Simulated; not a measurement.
**AlGaH (quartet): PBE, revPBE, r2SCAN, PBE0, B3LYP, wB97X-V over vertical spin and charge gaps and displaced geometries, cc-pVDZ**

Aim: run AlGaH (quartet) with these functionals over vertical spin and charge gaps and displaced geometries, and hold them against the top wave-function level at the same points.

Method: cc-pVDZ, all electrons in the functionals; program: unnamed code, Gaussian basis.

The runs, in order: PBE, revPBE, r2SCAN, PBE0, B3LYP, wB97X-V, at charge 0, quartet; charge 0, doublet; charge 0, sextet; charge 1, triplet; charge 1, quintet; displaced geometry v1; displaced geometry v2 (not every functional at every point).

27 further runs of the same task are left out: 3 for a known fault of the program, 11 that didn't finish, 13 set aside as unsound or not needed. Runs told in other sessions of the task aren't counted.

## (1) The system

The geometry is a PBE0/def2-TZVP stationary point (not a proven minimum). No spin-orbit coupling is included. The filled d shell of Ga may be among the frozen orbitals whatever the setting's name suggests.

3 atoms, charge 0, spin multiplicity 4.

Atoms are counted from 1 here; the program's logs count them from 0.

Bond lengths: Al1–Ga2 2.308 Å, Ga2–H3 1.559 Å. Angles: Al1–Ga2–H3 180.0°.

Geometry (Å):

```xyz
3
charge 0, multiplicity 4
Al    0.0000    0.0000    2.0585
Ga    0.0000    0.0000   -0.2499
H     0.0000    0.0000   -1.8086
```

No dispersion term is added; wB97X-V holds VV10 nonlocal correlation. B3LYP takes the VWN-RPA correlation.

The geometry shown and the zero of energy belong to the point charge 0, quartet. The yardstick, UCCSDT(Q), and other wave-function levels (R restricted, U unrestricted, valence and pair active spaces) come from earlier runs.

## (2) PBE, charge 0, quartet

in.yaml reads:

```yaml
crystal:
  periodic: [false, false, false]
  atoms:
    - {symbol: Al, position_ang: [0.000000, 0.000000, 2.058500]}
    - {symbol: Ga, position_ang: [0.000000, 0.000000, -0.249900]}
    - {symbol: H, position_ang: [0.000000, 0.000000, -1.808600]}
basis:
  gaussian: {orbitals: cc-pVDZ}
magnetization: {spin_polarized: true, initial_magnetization: 3}
hamiltonian: {xc: {name: PBE}}
output: {orbitals: {seedname: orbitals}}
```

Launch:

```
$ dft run in.yaml --threads 1 --pin off --events-out ev --progress --plain --max-ram 2393MiB
```

Log, cut to the lines that bear on the results:

```text
Functional definition: PBE
  name "PBE"
  cite "Perdew, Burke & Ernzerhof, Phys. Rev. Lett. 77, 3865 (1996) doi:10.1103/PhysRevLett.77.3865"
  parent pbe
[...]
548 factors; integrals over basis functions are off by at most 1.0e-3 eV
[...]
mean field -58975.99308921 eV, -2167.3277706644 hartree, gradient 1.8e-5 eV, S^2 3.751132; 0 other end points of the search recorded, 0 dependent functions left out
reference -58975.99312536 eV, -2167.3277719931 hartree; 24, 21 occupied and 26, 29 virtual orbitals, 548 factors
Total energy: -58975.99312536 eV, -2167.3277719931 hartree
```

Wall time 1.6 s (1 thread of Arm Neoverse V1, shared host).

From the report: ⟨S²⟩ of the determinant 3.751 (pure quartet: 3.75).

## (3) PBE, charge 0, doublet

Changes to in.yaml since step 2:

```diff
@@ -8,3 +8,3 @@
   gaussian: {orbitals: cc-pVDZ}
-magnetization: {spin_polarized: true, initial_magnetization: 3}
+magnetization: {spin_polarized: true, initial_magnetization: 1}
 hamiltonian: {xc: {name: PBE}}
```

The command is unchanged.

Log, cut to the lines that bear on the results:

```text
Functional definition: PBE
  name "PBE"
  cite "Perdew, Burke & Ernzerhof, Phys. Rev. Lett. 77, 3865 (1996) doi:10.1103/PhysRevLett.77.3865"
  parent pbe
[...]
548 factors; integrals over basis functions are off by at most 1.0e-3 eV
[...]
mean field -58976.28180342 eV, -2167.3383807162 hartree, gradient 8.3e-6 eV, S^2 0.888367; 15 other end points of the search recorded, 0 dependent functions left out
reference -58976.28183715 eV, -2167.3383819558 hartree; 23, 22 occupied and 27, 28 virtual orbitals, 548 factors
Total energy: -58976.28183715 eV, -2167.3383819558 hartree
```

It took 10 s on 1 thread of Arm Neoverse V1, shared host.

From the report: ⟨S²⟩ of the determinant 0.888 (pure doublet: 0.75).

From charge 0, quartet: -6.7 kcal/mol.

## (4) PBE, charge 0, sextet

Changes to in.yaml since step 3:

```diff
@@ -8,3 +8,3 @@
   gaussian: {orbitals: cc-pVDZ}
-magnetization: {spin_polarized: true, initial_magnetization: 1}
+magnetization: {spin_polarized: true, initial_magnetization: 5}
 hamiltonian: {xc: {name: PBE}}
```

Same command.

Log, cut to the lines that bear on the results:

```text
Functional definition: PBE
  name "PBE"
  cite "Perdew, Burke & Ernzerhof, Phys. Rev. Lett. 77, 3865 (1996) doi:10.1103/PhysRevLett.77.3865"
  parent pbe
[...]
548 factors; integrals over basis functions are off by at most 1.0e-3 eV
[...]
mean field -58970.04088077 eV, -2167.1090310390 hartree, gradient 5.4e-6 eV, S^2 8.752275; 8 other end points of the search recorded, 0 dependent functions left out
reference -58970.04091586 eV, -2167.1090323285 hartree; 25, 20 occupied and 25, 30 virtual orbitals, 548 factors
Total energy: -58970.04091586 eV, -2167.1090323285 hartree
```

Wall time 5 s (1 thread of Arm Neoverse V1, shared host).

From the report: ⟨S²⟩ of the determinant 8.752 (pure sextet: 8.75).

From charge 0, quartet: +137.3 kcal/mol.

## (5) PBE, charge 1, triplet

Changes to in.yaml since step 4:

```diff
@@ -8,3 +8,4 @@
   gaussian: {orbitals: cc-pVDZ}
-magnetization: {spin_polarized: true, initial_magnetization: 5}
+total_charge: 1
+magnetization: {spin_polarized: true, initial_magnetization: 2}
 hamiltonian: {xc: {name: PBE}}
```

Launched as before.

Log, cut to the lines that bear on the results:

```text
Functional definition: PBE
  name "PBE"
  cite "Perdew, Burke & Ernzerhof, Phys. Rev. Lett. 77, 3865 (1996) doi:10.1103/PhysRevLett.77.3865"
  parent pbe
[...]
548 factors; integrals over basis functions are off by at most 1.0e-3 eV
[...]
mean field -58968.96854738 eV, -2167.0696235138 hartree, gradient 9.0e-5 eV, S^2 2.002445; 1 other end points of the search recorded, 0 dependent functions left out
reference -58968.96858540 eV, -2167.0696249110 hartree; 23, 21 occupied and 27, 29 virtual orbitals, 548 factors
Total energy: -58968.96858540 eV, -2167.0696249110 hartree
```

Wall time 2.2 s (1 thread of Arm Neoverse V1, shared host).

From the report: ⟨S²⟩ of the determinant 2.002 (pure triplet: 2.00).

From charge 0, quartet: +162.0 kcal/mol.

## (6) PBE, charge 1, quintet

Changes to in.yaml since step 5:

```diff
@@ -9,3 +9,3 @@
 total_charge: 1
-magnetization: {spin_polarized: true, initial_magnetization: 2}
+magnetization: {spin_polarized: true, initial_magnetization: 4}
 hamiltonian: {xc: {name: PBE}}
```

The command is unchanged.

Log, cut to the lines that bear on the results:

```text
Functional definition: PBE
  name "PBE"
  cite "Perdew, Burke & Ernzerhof, Phys. Rev. Lett. 77, 3865 (1996) doi:10.1103/PhysRevLett.77.3865"
  parent pbe
[...]
548 factors; integrals over basis functions are off by at most 1.0e-3 eV
[...]
mean field -58965.11403196 eV, -2166.9279726848 hartree, gradient 2.2e-5 eV, S^2 6.003595; 0 other end points of the search recorded, 0 dependent functions left out
reference -58965.11406937 eV, -2166.9279740595 hartree; 24, 20 occupied and 26, 30 virtual orbitals, 548 factors
Total energy: -58965.11406937 eV, -2166.9279740595 hartree
```

It took 1.6 s on 1 thread of Arm Neoverse V1, shared host.

From the report: ⟨S²⟩ of the determinant 6.004 (pure quintet: 6.00).

From charge 0, quartet: +250.9 kcal/mol.

## (7) PBE, displaced geometry v1

in.yaml reads:

```yaml
crystal:
  periodic: [false, false, false]
  atoms:
    - {symbol: Al, position_ang: [-0.015433, -0.009008, 2.080140]}
    - {symbol: Ga, position_ang: [-0.016266, -0.025151, -0.239413]}
    - {symbol: H, position_ang: [0.031698, 0.034159, -1.840727]}
basis:
  gaussian: {orbitals: cc-pVDZ}
magnetization: {spin_polarized: true, initial_magnetization: 3}
hamiltonian: {xc: {name: PBE}}
output: {orbitals: {seedname: orbitals}}
```

Launched as before.

Log, cut to the lines that bear on the results:

```text
Functional definition: PBE
  name "PBE"
  cite "Perdew, Burke & Ernzerhof, Phys. Rev. Lett. 77, 3865 (1996) doi:10.1103/PhysRevLett.77.3865"
  parent pbe
[...]
548 factors; integrals over basis functions are off by at most 9.5e-4 eV
[...]
mean field -58975.99312903 eV, -2167.3277721278 hartree, gradient 1.4e-5 eV, S^2 3.751185; 0 other end points of the search recorded, 0 dependent functions left out
reference -58975.99316494 eV, -2167.3277734476 hartree; 24, 21 occupied and 26, 29 virtual orbitals, 548 factors
Total energy: -58975.99316494 eV, -2167.3277734476 hartree
```

It took 1.7 s on 1 thread of Arm Neoverse V1, shared host.

From the report: ⟨S²⟩ of the determinant 3.751 (pure quartet: 3.75).

From charge 0, quartet: 0.0 kcal/mol.

## (8) PBE, displaced geometry v2

in.yaml reads:

```yaml
crystal:
  periodic: [false, false, false]
  atoms:
    - {symbol: Al, position_ang: [0.084376, 0.005225, 2.053498]}
    - {symbol: Ga, position_ang: [-0.080498, 0.013599, -0.243309]}
    - {symbol: H, position_ang: [-0.003878, -0.018825, -1.810189]}
basis:
  gaussian: {orbitals: cc-pVDZ}
magnetization: {spin_polarized: true, initial_magnetization: 3}
hamiltonian: {xc: {name: PBE}}
output: {orbitals: {seedname: orbitals}}
```

The command is unchanged.

Log, cut to the lines that bear on the results:

```text
Functional definition: PBE
  name "PBE"
  cite "Perdew, Burke & Ernzerhof, Phys. Rev. Lett. 77, 3865 (1996) doi:10.1103/PhysRevLett.77.3865"
  parent pbe
[...]
548 factors; integrals over basis functions are off by at most 9.8e-4 eV
[...]
mean field -58975.98621456 eV, -2167.3275180259 hartree, gradient 1.2e-5 eV, S^2 3.751151; 0 other end points of the search recorded, 0 dependent functions left out
reference -58975.98625036 eV, -2167.3275193415 hartree; 24, 21 occupied and 26, 29 virtual orbitals, 548 factors
Total energy: -58975.98625036 eV, -2167.3275193415 hartree
```

Run time: 1.7 s. Hardware: 1 thread of Arm Neoverse V1, shared host.

From the report: ⟨S²⟩ of the determinant 3.751 (pure quartet: 3.75).

From charge 0, quartet: +0.2 kcal/mol.

## (9) revPBE, charge 0, quartet

in.yaml reads:

```yaml
crystal:
  periodic: [false, false, false]
  atoms:
    - {symbol: Al, position_ang: [0.000000, 0.000000, 2.058500]}
    - {symbol: Ga, position_ang: [0.000000, 0.000000, -0.249900]}
    - {symbol: H, position_ang: [0.000000, 0.000000, -1.808600]}
basis:
  gaussian: {orbitals: cc-pVDZ}
magnetization: {spin_polarized: true, initial_magnetization: 3}
hamiltonian: {xc: {name: revPBE}}
```

The command is unchanged.

Log, cut to the lines that bear on the results:

```text
Functional definition: revPBE
  name "revPBE"
  cite "Zhang & Yang, Phys. Rev. Lett. 80, 890 (1998) doi:10.1103/PhysRevLett.80.890"
  cite "Perdew, Burke & Ernzerhof, Phys. Rev. Lett. 77, 3865 (1996) doi:10.1103/PhysRevLett.77.3865"
[...]
548 factors; integrals over basis functions are off by at most 1.0e-3 eV
[...]
mean field -58982.55475071 eV, -2167.5689072772 hartree, gradient 1.9e-5 eV, S^2 3.751498; 0 other end points of the search recorded, 0 dependent functions left out
reference -58982.55479556 eV, -2167.5689089253 hartree; 24, 21 occupied and 26, 29 virtual orbitals, 548 factors
Total energy: -58982.55479556 eV, -2167.5689089253 hartree
```

Run time: 1.6 s. Hardware: 1 thread of Arm Neoverse V1, shared host.

From the report: ⟨S²⟩ of the determinant 3.751 (pure quartet: 3.75).

## (10) revPBE, charge 0, sextet

Changes to in.yaml since step 9:

```diff
@@ -8,3 +8,3 @@
   gaussian: {orbitals: cc-pVDZ}
-magnetization: {spin_polarized: true, initial_magnetization: 3}
+magnetization: {spin_polarized: true, initial_magnetization: 5}
 hamiltonian: {xc: {name: revPBE}}
```

Launched as before.

Log, cut to the lines that bear on the results:

```text
Functional definition: revPBE
  name "revPBE"
  cite "Zhang & Yang, Phys. Rev. Lett. 80, 890 (1998) doi:10.1103/PhysRevLett.80.890"
  cite "Perdew, Burke & Ernzerhof, Phys. Rev. Lett. 77, 3865 (1996) doi:10.1103/PhysRevLett.77.3865"
[...]
548 factors; integrals over basis functions are off by at most 1.0e-3 eV
[...]
mean field -58976.66154052 eV, -2167.3523357971 hartree, gradient 6.7e-6 eV, S^2 8.752208; 8 other end points of the search recorded, 0 dependent functions left out
reference -58976.66158409 eV, -2167.3523373981 hartree; 25, 20 occupied and 25, 30 virtual orbitals, 548 factors
Total energy: -58976.66158409 eV, -2167.3523373981 hartree
```

Wall time 4.8 s (1 thread of Arm Neoverse V1, shared host).

From the report: ⟨S²⟩ of the determinant 8.752 (pure sextet: 8.75).

From charge 0, quartet: +135.9 kcal/mol.

## (11) r2SCAN, charge 0, quartet

Changes to in.yaml since step 10:

```diff
@@ -8,3 +8,4 @@
   gaussian: {orbitals: cc-pVDZ}
-magnetization: {spin_polarized: true, initial_magnetization: 5}
-hamiltonian: {xc: {name: revPBE}}
+magnetization: {spin_polarized: true, initial_magnetization: 3}
+hamiltonian: {xc: {name: r2SCAN}}
+output: {forces: true}
```

Launched as before.

Log:

```text
Functional definition: r2SCAN
  name "r2SCAN"
  cite "Furness, Kaplan, Ning, Perdew & Sun, J. Phys. Chem. Lett. 11, 8208 (2020) doi:10.1021/acs.jpclett.0c02405"
  cite "Furness, Kaplan, Ning, Perdew & Sun, J. Phys. Chem. Lett. 11, 9248 (2020) doi:10.1021/acs.jpclett.0c03077"
  parent r2scan
  parameter k0 = 0.174
  parameter k1 = 0.065
  parameter a1 = 4.9479
  exchange = r2scan_x(k0 = k0, k1 = k1, a1 = a1)
  correlation = r2scan_c
548 factors; integrals over basis functions are off by at most 1.0e-3 eV
mean field evaluation 1: about -58985.8582 eV, gradient 7.9e0 eV
mean field evaluation 2: about -58983.8175 eV, gradient 1.4e1 eV
mean field evaluation 4: about -58986.6271 eV, gradient 5.5e-1 eV
mean field evaluation 8: about -58986.6266 eV, gradient 1.5e-2 eV
mean field evaluation 16: about -58986.6266 eV, gradient 4.5e-5 eV
mean field -58986.62661776 eV, -2167.7185456313 hartree, gradient 4.5e-5 eV, S^2 3.754617; 0 other end points of the search recorded, 0 dependent functions left out
the calculation of the forces begins
reference -58986.62663157 eV, -2167.7185461385 hartree; 24, 21 occupied and 26, 29 virtual orbitals, 548 factors
Total energy: -58986.62663157 eV, -2167.7185461385 hartree
Atom 0 at     0.000000     0.000000     2.058500 Å, force     0.000000    -0.000000     0.096480 eV/Å
Atom 1 at     0.000000     0.000000    -0.249900 Å, force    -0.000000     0.000000    -0.110036 eV/Å
Atom 2 at     0.000000     0.000000    -1.808600 Å, force     0.000000    -0.000000     0.013556 eV/Å
Dipole moment:     0.000000     0.000000     0.124206 e Å
```

Wall time 4.6 s (1 thread of Arm Neoverse V1, shared host).

From the report: ⟨S²⟩ of the determinant 3.755 (pure quartet: 3.75).

## (12) r2SCAN, charge 0, doublet

Changes to in.yaml since step 11:

```diff
@@ -8,3 +8,3 @@
   gaussian: {orbitals: cc-pVDZ}
-magnetization: {spin_polarized: true, initial_magnetization: 3}
+magnetization: {spin_polarized: true, initial_magnetization: 1}
 hamiltonian: {xc: {name: r2SCAN}}
```

Same command.

Log:

```text
Functional definition: r2SCAN
  name "r2SCAN"
  cite "Furness, Kaplan, Ning, Perdew & Sun, J. Phys. Chem. Lett. 11, 8208 (2020) doi:10.1021/acs.jpclett.0c02405"
  cite "Furness, Kaplan, Ning, Perdew & Sun, J. Phys. Chem. Lett. 11, 9248 (2020) doi:10.1021/acs.jpclett.0c03077"
  parent r2scan
  parameter k0 = 0.174
  parameter k1 = 0.065
  parameter a1 = 4.9479
  exchange = r2scan_x(k0 = k0, k1 = k1, a1 = a1)
  correlation = r2scan_c
548 factors; integrals over basis functions are off by at most 1.0e-3 eV
mean field evaluation 1: about -58986.3177 eV, gradient 7.0e0 eV
mean field evaluation 2: about -58986.5723 eV, gradient 4.3e0 eV
mean field evaluation 4: about -58986.7096 eV, gradient 3.2e-1 eV
mean field evaluation 8: about -58986.7065 eV, gradient 8.1e-3 eV
mean field evaluation 16: about -58986.7445 eV, gradient 3.9e-1 eV
mean field evaluation 32: about -58986.7065 eV, gradient 8.9e-6 eV
mean field evaluation 64: about -58986.5866 eV, gradient 1.1e0 eV
mean field evaluation 96: about -58986.6815 eV, gradient 6.3e-1 eV
mean field -58986.78349249 eV, -2167.7243106711 hartree, gradient 1.9e-5 eV, S^2 1.239967; 17 other end points of the search recorded, 0 dependent functions left out
the calculation of the forces begins
reference -58986.78350638 eV, -2167.7243111814 hartree; 23, 22 occupied and 27, 28 virtual orbitals, 548 factors
WARN: the results are in doubt because the forces break the atoms' symmetry
Total energy: -58986.78350638 eV, -2167.7243111814 hartree
Atom 0 at     0.000000     0.000000     2.058500 Å, force     0.008497    -0.000000     1.966105 eV/Å
Atom 1 at     0.000000     0.000000    -0.249900 Å, force    -0.021081     0.000000    -1.569259 eV/Å
Atom 2 at     0.000000     0.000000    -1.808600 Å, force     0.012584    -0.000000    -0.396845 eV/Å
Dipole moment:     0.008309     0.000000    -0.166406 e Å
In doubt: the forces break the atoms' symmetry
```

Run time: 26 s. Hardware: 1 thread of Arm Neoverse V1, shared host.

From the report: ⟨S²⟩ of the determinant 1.240 (pure doublet: 0.75). Mind the lines of doubt at the end of the log.

From charge 0, quartet: -3.6 kcal/mol.

## (13) r2SCAN, charge 0, sextet

Changes to in.yaml since step 12:

```diff
@@ -8,3 +8,3 @@
   gaussian: {orbitals: cc-pVDZ}
-magnetization: {spin_polarized: true, initial_magnetization: 1}
+magnetization: {spin_polarized: true, initial_magnetization: 5}
 hamiltonian: {xc: {name: r2SCAN}}
```

Same command.

Log:

```text
Functional definition: r2SCAN
  name "r2SCAN"
  cite "Furness, Kaplan, Ning, Perdew & Sun, J. Phys. Chem. Lett. 11, 8208 (2020) doi:10.1021/acs.jpclett.0c02405"
  cite "Furness, Kaplan, Ning, Perdew & Sun, J. Phys. Chem. Lett. 11, 9248 (2020) doi:10.1021/acs.jpclett.0c03077"
  parent r2scan
  parameter k0 = 0.174
  parameter k1 = 0.065
  parameter a1 = 4.9479
  exchange = r2scan_x(k0 = k0, k1 = k1, a1 = a1)
  correlation = r2scan_c
548 factors; integrals over basis functions are off by at most 1.0e-3 eV
mean field evaluation 1: about -58980.5913 eV, gradient 4.6e0 eV
mean field evaluation 2: about -58980.7415 eV, gradient 3.0e0 eV
mean field evaluation 4: about -58980.8674 eV, gradient 4.5e-1 eV
mean field evaluation 8: about -58980.8697 eV, gradient 3.9e-2 eV
mean field evaluation 16: about -58980.8345 eV, gradient 1.5e0 eV
mean field evaluation 32: about -58980.1489 eV, gradient 4.9e-1 eV
mean field -58980.86969142 eV, -2167.5069824901 hartree, gradient 2.0e-5 eV, S^2 8.754330; 6 other end points of the search recorded, 0 dependent functions left out
the calculation of the forces begins
reference -58980.86970495 eV, -2167.5069829876 hartree; 25, 20 occupied and 25, 30 virtual orbitals, 548 factors
Total energy: -58980.86970495 eV, -2167.5069829876 hartree
Atom 0 at     0.000000     0.000000     2.058500 Å, force    -0.000000     0.000000     2.450009 eV/Å
Atom 1 at     0.000000     0.000000    -0.249900 Å, force    -0.000000    -0.000000    -1.911979 eV/Å
Atom 2 at     0.000000     0.000000    -1.808600 Å, force    -0.000000     0.000000    -0.538030 eV/Å
Dipole moment:     0.000000     0.000000    -0.110390 e Å
```

Run time: 11 s. Hardware: 1 thread of Arm Neoverse V1, shared host.

From the report: ⟨S²⟩ of the determinant 8.754 (pure sextet: 8.75).

From charge 0, quartet: +132.8 kcal/mol.

## (14) r2SCAN, charge 1, triplet

Changes to in.yaml since step 13:

```diff
@@ -8,4 +8,4 @@
   gaussian: {orbitals: cc-pVDZ}
-magnetization: {spin_polarized: true, initial_magnetization: 5}
+total_charge: 1
+magnetization: {spin_polarized: true, initial_magnetization: 2}
 hamiltonian: {xc: {name: r2SCAN}}
-output: {forces: true}
```

The command is unchanged.

Log, cut to the lines that bear on the results:

```text
Functional definition: r2SCAN
  name "r2SCAN"
  cite "Furness, Kaplan, Ning, Perdew & Sun, J. Phys. Chem. Lett. 11, 8208 (2020) doi:10.1021/acs.jpclett.0c02405"
  cite "Furness, Kaplan, Ning, Perdew & Sun, J. Phys. Chem. Lett. 11, 9248 (2020) doi:10.1021/acs.jpclett.0c03077"
  parent r2scan
[...]
548 factors; integrals over basis functions are off by at most 1.0e-3 eV
[...]
mean field -58979.50561305 eV, -2167.4568535348 hartree, gradient 2.0e-5 eV, S^2 2.007190; 1 other end points of the search recorded, 0 dependent functions left out
reference -58979.50562789 eV, -2167.4568540800 hartree; 23, 21 occupied and 27, 29 virtual orbitals, 548 factors
Total energy: -58979.50562789 eV, -2167.4568540800 hartree
```

It took 6 s on 1 thread of Arm Neoverse V1, shared host.

From the report: ⟨S²⟩ of the determinant 2.007 (pure triplet: 2.00).

From charge 0, quartet: +164.2 kcal/mol.

## (15) r2SCAN, charge 1, quintet

Changes to in.yaml since step 14:

```diff
@@ -9,3 +9,4 @@
 total_charge: 1
-magnetization: {spin_polarized: true, initial_magnetization: 2}
+magnetization: {spin_polarized: true, initial_magnetization: 4}
 hamiltonian: {xc: {name: r2SCAN}}
+output: {forces: true}
```

The command is unchanged.

Log:

```text
Functional definition: r2SCAN
  name "r2SCAN"
  cite "Furness, Kaplan, Ning, Perdew & Sun, J. Phys. Chem. Lett. 11, 8208 (2020) doi:10.1021/acs.jpclett.0c02405"
  cite "Furness, Kaplan, Ning, Perdew & Sun, J. Phys. Chem. Lett. 11, 9248 (2020) doi:10.1021/acs.jpclett.0c03077"
  parent r2scan
  parameter k0 = 0.174
  parameter k1 = 0.065
  parameter a1 = 4.9479
  exchange = r2scan_x(k0 = k0, k1 = k1, a1 = a1)
  correlation = r2scan_c
548 factors; integrals over basis functions are off by at most 1.0e-3 eV
mean field evaluation 1: about -58974.8718 eV, gradient 7.4e0 eV
mean field evaluation 2: about -58973.3312 eV, gradient 1.4e1 eV
mean field evaluation 4: about -58975.8353 eV, gradient 1.3e0 eV
mean field evaluation 8: about -58975.8682 eV, gradient 3.8e-2 eV
mean field evaluation 16: about -58975.8682 eV, gradient 3.1e-5 eV
mean field -58975.86824580 eV, -2167.3231827540 hartree, gradient 3.1e-5 eV, S^2 6.007322; 0 other end points of the search recorded, 0 dependent functions left out
the calculation of the forces begins
reference -58975.86826065 eV, -2167.3231832998 hartree; 24, 20 occupied and 26, 30 virtual orbitals, 548 factors
Total energy: -58975.86826065 eV, -2167.3231832998 hartree
Atom 0 at     0.000000     0.000000     2.058500 Å, force    -0.000000     0.000000     1.230032 eV/Å
Atom 1 at     0.000000     0.000000    -0.249900 Å, force    -0.000000    -0.000000    -0.348981 eV/Å
Atom 2 at     0.000000     0.000000    -1.808600 Å, force    -0.000000     0.000000    -0.881050 eV/Å
Dipole moment:     0.000000     0.000000     0.358590 e Å
```

Run time: 4.8 s. Hardware: 1 thread of Arm Neoverse V1, shared host.

From the report: ⟨S²⟩ of the determinant 6.007 (pure quintet: 6.00).

From charge 0, quartet: +248.1 kcal/mol.

(Part 1 of 3 ends here.)
